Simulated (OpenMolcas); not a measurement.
# Os⁴⁺ among point charges: CASSCF and CASPT2 levels and susceptibility

Aim: the splitting of the states of Os⁴⁺ in the field of 6 point charges, its lowest levels with spin-orbit coupling and its magnetic susceptibility.

Program: OpenMolcas 26.06. Level of theory: state-averaged CASSCF and CASPT2, spin-orbit coupling by RASSI with atomic mean-field integrals. These are calculated values, not measurements, unless marked.

## 1. What is computed

* Species: Os⁴⁺ (osmium, Z = 76, 72 electrons)
* Basis: ANO-RCC-VDZP [7s6p4d2f1g], 68 functions
* Scalar Hamiltonian: DKH2, point nucleus
* Inactive shells: 1s 2s 2p 3s 3p 3d 4s 4p 4d 4f 5s 5p
* Active space: 4 electrons in 5 orbitals (5d)
* Some configurations of this space: 5d4
* Orbitals: optimised for each spin and parity, averaged over all roots

Outer shells as boxes (Hund's rule):

5d4
```
5d [↑ ][↑ ][↑ ][↑ ][  ]
```

The ion sits among 6 point charges of -1.7 e arranged as a trigonal prism (D3h), 2.03 Å from the ion, with a polar angle of 50.6° against the regular 49.1°.

Each step is its own input file, run in one work folder so that later steps find the files of earlier ones. Labels, J, g values, rates, χT and fits are worked out afterwards by a script from the matrices that RASSI stores.

## 2. Basis and integrals

a.inp

```
&GATEWAY
Coord
1

Os 0.0 0.0 0.0
Basis=ANO-RCC-VDZP
Group=NoSym
NoMove
AngMom=0.0 0.0 0.0
AMFI
XField
6 Angstrom 0
1.568042 0.000000 1.289242 -1.700000
-0.784021 1.357964 1.289242 -1.700000
-0.784021 -1.357964 1.289242 -1.700000
1.568042 0.000000 -1.289242 -1.700000
-0.784021 1.357964 -1.289242 -1.700000
-0.784021 -1.357964 -1.289242 -1.700000
&SEWARD
```

The run is started by

```bash
> OMP_NUM_THREADS=1 MOLCAS_MEM=1689 MOLCAS_PROJECT=a pymolcas a.inp > a.log
```

The program printed:

```text
Basis set label: OS.ANO-RCC...7S6P4D2F1G.

      Electronic valence basis set:
      ------------------
      Associated Effective Charge  76.000000 au
      Associated Actual Charge     76.000000 au
      Nuclear Model: Point charge

      Shell  nPrim  nBasis  Cartesian Spherical Contaminant
         s      24       7        X
         p      21       6        X
         d      15       4                 X
         f      11       2                 X
         g       4       1                 X
                  Relativistic Douglas-Kroll-Hess integrals:
                    - DKH order of Hamiltonian: 2
                    - DKH order of Properties : 0
                  Atomic mean-field integrals
```

## 3. CASSCF: quintets, 5 roots

a.inp

```
&RASSCF
FileOrb=start.orb
Symmetry=1
Spin=5
nActEl=4 0 0
Inactive=34
Ras2=5
CIRoot=5 5 1
SDav=5
CIMx=300
Iter=120 100
PrWF=0.3
OrbListing=Nothing
MaxOrb=0
>>> COPY $Project.JobIph JOB001
```

start.orb holds the contracted functions of the basis, ordered by shell, or the orbitals of the step before.

The program printed, shortened:

```text
[...]
      Number of active orbitals                  5
[...]
      Spin quantum number                      2.0
[...]
      Active orbitals                            5
[...]
      Number of CSFs                             5
      Number of root(s) required                 5
[...]
      Convergence after 10 iterations
[...]
      Natural orbitals and occupation numbers for root  1
      sym 1:   1.000000   1.000000   1.000000   0.000000   1.000000
      Natural orbitals and occupation numbers for root  2
      sym 1:   0.000000   1.000000   1.000000   1.000000   1.000000
      Natural orbitals and occupation numbers for root  3
      sym 1:   1.000000   1.000000  -0.000000   1.000000   1.000000
::    RASSCF root number  1 Total energy: -17244.94195292
::    RASSCF root number  2 Total energy: -17244.94195292
::    RASSCF root number  3 Total energy: -17244.91708976
::    RASSCF root number  4 Total energy: -17244.90268758
::    RASSCF root number  5 Total energy: -17244.90268758
```

## 4. CASSCF: triplets, 45 roots

a.inp

```
&RASSCF
FileOrb=start.orb
Symmetry=1
Spin=3
nActEl=4 0 0
Inactive=34
Ras2=5
CIRoot=45 45 1
SDav=45
CIMx=300
Iter=120 100
PrWF=0.3
OrbListing=Nothing
MaxOrb=0
>>> COPY $Project.JobIph JOB002
```

The run is started by

```bash
> OMP_NUM_THREADS=1 MOLCAS_MEM=1689 MOLCAS_PROJECT=a pymolcas a.inp > a.log
```

The program printed, shortened:

```text
[...]
      Number of active orbitals                  5
[...]
      Spin quantum number                      1.0
[...]
      Active orbitals                            5
[...]
      Number of CSFs                            45
      Number of root(s) required                45
[...]
      Convergence after  7 iterations
[...]
      Natural orbitals and occupation numbers for root  1
      sym 1:   0.060404   0.978129   0.060404   1.922934   0.978129
      Natural orbitals and occupation numbers for root  2
      sym 1:   0.149047   0.913759   0.150730   0.998357   1.788107
      Natural orbitals and occupation numbers for root  3
      sym 1:   0.150730   1.788107   0.149047   0.998358   0.913759
::    RASSCF root number  1 Total energy: -17244.87828045
::    RASSCF root number  2 Total energy: -17244.86934921
::    RASSCF root number  3 Total energy: -17244.86934921
[...]
::    RASSCF root number 27 Total energy: -17244.80626730
::    RASSCF root number 28 Total energy: -17244.80601497
::    RASSCF root number 29 Total energy: -17244.80465613
::    RASSCF root number 30 Total energy: -17244.80465613
```

## 5. CASSCF: singlets, 50 roots

a.inp

```
&RASSCF
FileOrb=start.orb
Symmetry=1
Spin=1
nActEl=4 0 0
Inactive=34
Ras2=5
CIRoot=50 50 1
SDav=50
CIMx=300
Iter=120 100
PrWF=0.3
OrbListing=Nothing
MaxOrb=0
>>> COPY $Project.JobIph JOB003
```

The program printed, shortened:

```text
[...]
      Number of active orbitals                  5
[...]
      Spin quantum number                      0.0
[...]
      Active orbitals                            5
[...]
      Number of CSFs                            50
      Number of root(s) required                50
[...]
      Convergence after  7 iterations
[...]
      Natural orbitals and occupation numbers for root  1
      sym 1:   0.040189   0.999844   0.039848   1.920265   0.999854
      Natural orbitals and occupation numbers for root  2
      sym 1:   0.039848   0.999959   0.040189   1.920265   0.999739
      Natural orbitals and occupation numbers for root  3
      sym 1:   0.074421   1.068439   0.074421   1.714280   1.068439
::    RASSCF root number  1 Total energy: -17244.84334035
::    RASSCF root number  2 Total energy: -17244.84334035
::    RASSCF root number  3 Total energy: -17244.83734200
[...]
::    RASSCF root number 27 Total energy: -17244.77186088
::    RASSCF root number 28 Total energy: -17244.74286569
::    RASSCF root number 29 Total energy: -17244.74286569
::    RASSCF root number 30 Total energy: -17244.73950199
```

## 6. State interaction with spin-orbit coupling

a.inp

```
&RASSI
NrOfJobIphs=3 5 45 50
1 2 3 4 5
1 2 3 4 5 6 7 8 9 10 11 12 13 14 15 16 17 18 19 20 21 22 23 24 25 26 27
28 29 30 31 32 33 34 35 36 37 38 39 40 41 42 43 44 45
1 2 3 4 5 6 7 8 9 10 11 12 13 14 15 16 17 18 19 20 21 22 23 24 25 26 27
28 29 30 31 32 33 34 35 36 37 38 39 40 41 42 43 44 45 46 47 48 49 50
IphNames
JOB001
JOB002
JOB003
EJob
SpinOrbit
DIPRint=1.0
SOCoupling=1000.0
Subsets=2
Property=9
'ANGMOM' 1 'ANGMOM' 2 'ANGMOM' 3 'MLTPL  1' 1 'MLTPL  1' 2 'MLTPL  1' 3
'AMFI' 1 'AMFI' 2 'AMFI' 3
SOProperty=3
'ANGMOM' 1 'ANGMOM' 2 'ANGMOM' 3
```

The program printed:

```text
SPIN-FREE ENERGIES:
  (Shifted by EMIN (a.u.) =     -17244.9419529223)

 SF State       Relative EMIN(au)   Rel lowest level(eV)    D:o, cm**(-1)      L_eff

     1             0.0000000000        0.0000000000              0.0000         2.0
     2             0.0000000033        0.0000000896              0.0007         2.0
     3             0.0248631665        0.6765612277           5456.8343         2.0
     4             0.0392653421        1.0684643906           8617.7465         2.0
     5             0.0392653437        1.0684644333           8617.7468         2.0
     6             0.0636724735        1.7326162709          13974.4927         4.0
     7             0.0726037117        1.9756476407          15934.6729         4.1
     8             0.0726037127        1.9756476679          15934.6731         4.1
     9             0.0808620416        2.2003682455          17747.1668         5.0
    10             0.0808620416        2.2003682455          17747.1668         5.0
    11             0.0847408368        2.3059156423          18598.4639         4.7
    12             0.0847408368        2.3059156423          18598.4639         4.7
    13             0.0869605388        2.3663168101          19085.6322         4.4
    14             0.0870794081        2.3695514082          19111.7210         4.3
    15             0.0896625828        2.4398431722          19678.6623         2.2
    16             0.0896625865        2.4398432721          19678.6631         2.2
    17             0.0966008772        2.6286437808          21201.4419         3.5
    18             0.0967782770        2.6334710748          21240.3767         3.5
    51             0.0986125755        2.6833848818          21642.9587         5.4
    52             0.0986125755        2.6833848818          21642.9587         5.4
    19             0.1002370506        2.7275891000          21999.4897         3.2
    20             0.1002370561        2.7275892489          21999.4909         3.2
    53             0.1046109193        2.8466081316          22959.4430         3.7
    21             0.1086160751        2.9555939728          23838.4730         4.9
    22             0.1086160751        2.9555939728          23838.4730         4.9
    23             0.1159965318        3.1564264296          25458.2961         1.9
    24             0.1179350608        3.2091764922          25883.7540         4.0
    25             0.1179350608        3.2091764922          25883.7540         4.0
    54             0.1187382084        3.2310312515          26060.0245         6.0
    55             0.1187382084        3.2310312515          26060.0245         6.0
    26             0.1217852546        3.3139456021          26728.7739         3.8
    56             0.1231423968        3.3508753222          27026.6321         5.7
    57             0.1236238216        3.3639755575          27132.2927         5.7
    27             0.1276031169        3.4722577005          28005.6470         3.8
    28             0.1276031180        3.4722577293          28005.6473         3.8
    58             0.1276833038        3.4744396979          28023.2460         4.0
    59             0.1276833105        3.4744398795          28023.2475         4.0
    29             0.1297453091        3.5305497198          28475.8039         3.9
    60             0.1300490307        3.5388144055          28542.4631         4.7
    61             0.1300490316        3.5388144292          28542.4633         4.7
Eigenvalues of complex Hamiltonian:
   -----------------------------------
  (Shifted by EMIN (a.u.) =     -17244.9419529223)

 SO State       Relative EMIN(au)   Rel lowest level(eV)    D:o, cm**(-1)     J-value

     1            -0.0505080158        0.0000000000              0.0000         0.8
     2            -0.0349919702        0.4222131096           3405.3784         1.1
     3            -0.0349919682        0.4222131659           3405.3788         1.1
     4            -0.0249095731        0.6965691112           5618.2088         1.8
     5            -0.0183807658        0.8742270081           7051.1163         2.2
     6            -0.0183807641        0.8742270560           7051.1167         2.2
     7            -0.0151795006        0.9613378730           7753.7129         1.6
     8            -0.0151795004        0.9613378780           7753.7129         1.6
     9            -0.0068360318        1.1883752267           9584.8926         2.0
    10            -0.0068343904        1.1884198891           9585.2528         2.0
    11             0.0047046981        1.5024144842          12117.7900         2.0
    12             0.0090297793        1.6201059382          13067.0356         2.5
    13             0.0111688145        1.6783120513          13536.4996         2.8
    14             0.0111688144        1.6783120495          13536.4996         2.8
    15             0.0147079959        1.7746180830          14313.2601         3.3
    16             0.0147079999        1.7746181943          14313.2610         3.3
    17             0.0157377535        1.8026392148          14539.2658         3.8
    18             0.0205403803        1.9333253480          15593.3205         3.1
    19             0.0205403831        1.9333254258          15593.3212         3.1
    20             0.0249803723        2.0541436865          16567.7862         1.8
    21             0.0249803724        2.0541436895          16567.7862         1.8
    22             0.0267502923        2.1023056642          16956.2387         2.8
    23             0.0267502935        2.1023056963          16956.2390         2.8
    24             0.0311189303        2.2211823579          17915.0439         2.4
    25             0.0312104312        2.2236722262          17935.1260         2.4
    26             0.0343422509        2.3088933821          18622.4810         2.9
    27             0.0426728318        2.5355800363          20450.8322         2.7
    28             0.0427374598        2.5373386537          20465.0164         2.7
    29             0.0450570456        2.6004577969          20974.1066         2.8
    30             0.0450570464        2.6004578202          20974.1068         2.8
    31             0.0505353875        2.7495310748          22176.4637         1.7
    32             0.0505353875        2.7495310756          22176.4637         1.7
    33             0.0524445973        2.8014833211          22595.4868         3.7
    34             0.0524445992        2.8014833721          22595.4872         3.7
    35             0.0594307771        2.9915869587          24128.7761         2.3
    36             0.0599053317        3.0045002458          24232.9287         3.8
    37             0.0599053325        3.0045002670          24232.9289         3.8
    38             0.0666838069        3.1889519528          25720.6321         3.6
    39             0.0666838072        3.1889519610          25720.6322         3.6
    40             0.0681254351        3.2281806554          26037.0329         2.8
    41             0.0681254380        3.2281807341          26037.0335         2.8
Weights of the five most important spin-orbit-free states for each spin-orbit state.

 SO State  Total energy (au)           Spin-free states, spin, and weights
 -------------------------------------------------------------------------------------------------------
    1        -0.050508       1 2.0  0.2372    2 2.0  0.2372    3 2.0  0.1082   16 1.0  0.0597   15 1.0  0.0597
    2        -0.034992       1 2.0  0.4786    2 2.0  0.2067    3 2.0  0.1456    6 1.0  0.0427   16 1.0  0.0275
    3        -0.034992       2 2.0  0.4786    1 2.0  0.2067    3 2.0  0.1456    6 1.0  0.0427   15 1.0  0.0275
    4        -0.024910       1 2.0  0.3321    2 2.0  0.3321    4 2.0  0.0979    5 2.0  0.0979   16 1.0  0.0523
    5        -0.018381       1 2.0  0.6368    2 2.0  0.2121   16 1.0  0.0413    4 2.0  0.0319    5 2.0  0.0319
    6        -0.018381       2 2.0  0.6368    1 2.0  0.2121   15 1.0  0.0413    5 2.0  0.0319    4 2.0  0.0319
    7        -0.015180       2 2.0  0.3653    1 2.0  0.3653    3 2.0  0.1276    4 2.0  0.0561    8 1.0  0.0165
    8        -0.015180       2 2.0  0.3653    1 2.0  0.3653    3 2.0  0.1276    5 2.0  0.0561    7 1.0  0.0165
    9        -0.006836       2 2.0  0.3845    1 2.0  0.3845    7 1.0  0.0563    8 1.0  0.0563   25 1.0  0.0220
   10        -0.006834       2 2.0  0.3846    1 2.0  0.3846    7 1.0  0.0562    8 1.0  0.0562   24 1.0  0.0222
   11         0.004705       4 2.0  0.2570    5 2.0  0.2570    3 2.0  0.2175    1 2.0  0.0520    2 2.0  0.0520
   12         0.009030       4 2.0  0.3176    5 2.0  0.3176    1 2.0  0.1228    2 2.0  0.1227   12 1.0  0.0121
```

These steps took 29 s in all on 1 thread of Arm Neoverse V1, shared host.

States without spin-orbit coupling:

```
state  degeneracy  E (cm-1)  free-ion L (%)
   5E           2         0         D (100)
  5A1           1      5457         D (100)
   5E           2      8618         D (100)
  3A2           1     13974          H (54)
   3E           2     15935          G (40)
   3E           2     17747         H (100)
   3E           2     18598          H (84)
  3A1           1     19086          H (53)
  3A2           1     19112          H (54)
   3E           2     19679          P (51)
  3A2           1     21201          G (53)
  3A1           1     21240          G (51)
   1E           2     21643          I (67)
   3E           2     21999          G (53)
  1A1           1     22959          G (79)
   3E           2     23838          H (89)
  3A2           1     25458          P (62)
   3E           2     25884          H (46)
   1E           2     26060         I (100)
  3A2           1     26729          H (45)
  1A2           1     27027          I (84)
  1A1           1     27132          I (84)
   3E           2     28006          G (43)
   1E           2     28023          G (95)
```

With spin-orbit coupling:

```tsv
E (cm-1)	Degeneracy	Label	2S+1	g
0.0	1	A1	5	
3405	2	E	5	0.00 0.00 4.06
5618	1	A2	5	
7051	2	E	5	0.00 0.00 3.62
7754	2	E	5	0.00 0.00 6.04
9585	1	A2	5	
9585	1	A1	5	
12118	1	A1	5	
13067	1	A2	5	
13536	2	E	5	0.00 0.00 7.09
14313	2	E	5	0.00 0.00 3.40
14539	1	A1	5	
15593	2	E	5	0.00 0.00 0.64
16568	2	E	3	0.00 0.00 9.71
16956	2	E	5	0.00 0.00 3.86
17915	1	A1	5	
17935	1	A2	5	
18622	1	A1	3	
20451	1	A2	3	
20465	1	A1	3	
20974	2	E	3	0.00 0.00 4.60
22176	2	E	3	0.00 0.00 8.52
22595	2	E	3	0.00 0.00 2.78
24129	1	A1	3
```

The table of states holds 24 of 67 computed; the rest, higher up, is left out. Labels of spin-orbit levels are those of the rotation subgroup (D3 for D3h). Principal g values are given for doublets only; a zero marks a field direction without first-order Zeeman splitting.

Powder χT (cm³ K/mol): 0.00 at 2 K, 0.00 at 5 K, 0.00 at 10 K, 0.01 at 20 K, 0.02 at 50 K, 0.03 at 100 K, 0.05 at 150 K, 0.06 at 200 K, 0.08 at 250 K, 0.09 at 300 K.

Orbitals of the lowest block (energies include the constant potential of the surroundings):

```
shell     space  energy (hartree)  mean occupation  ⟨r²⟩ (bohr²)
   1s  inactive        -2722.7963            2.000      0.000402
   2s  inactive         -479.0789            2.000       0.00656
   2p  inactive         -418.9051            6.000       0.00546
   3s  inactive         -113.1286            2.000        0.0428
   3p  inactive          -95.0302            6.000        0.0435
   3d  inactive          -73.8770           10.000        0.0364
   4s  inactive          -24.3667            2.000         0.211
   4p  inactive          -18.2913            6.000         0.239
   4d  inactive          -10.4165           10.000         0.277
   4f  inactive           -1.6517           14.000         0.370
   5s  inactive           -2.9800            2.000          1.16
   5p  inactive           -1.2828            6.000          1.51
   5d      RAS2                              4.000          2.80
```

(Part 1 of 2 ends here.)
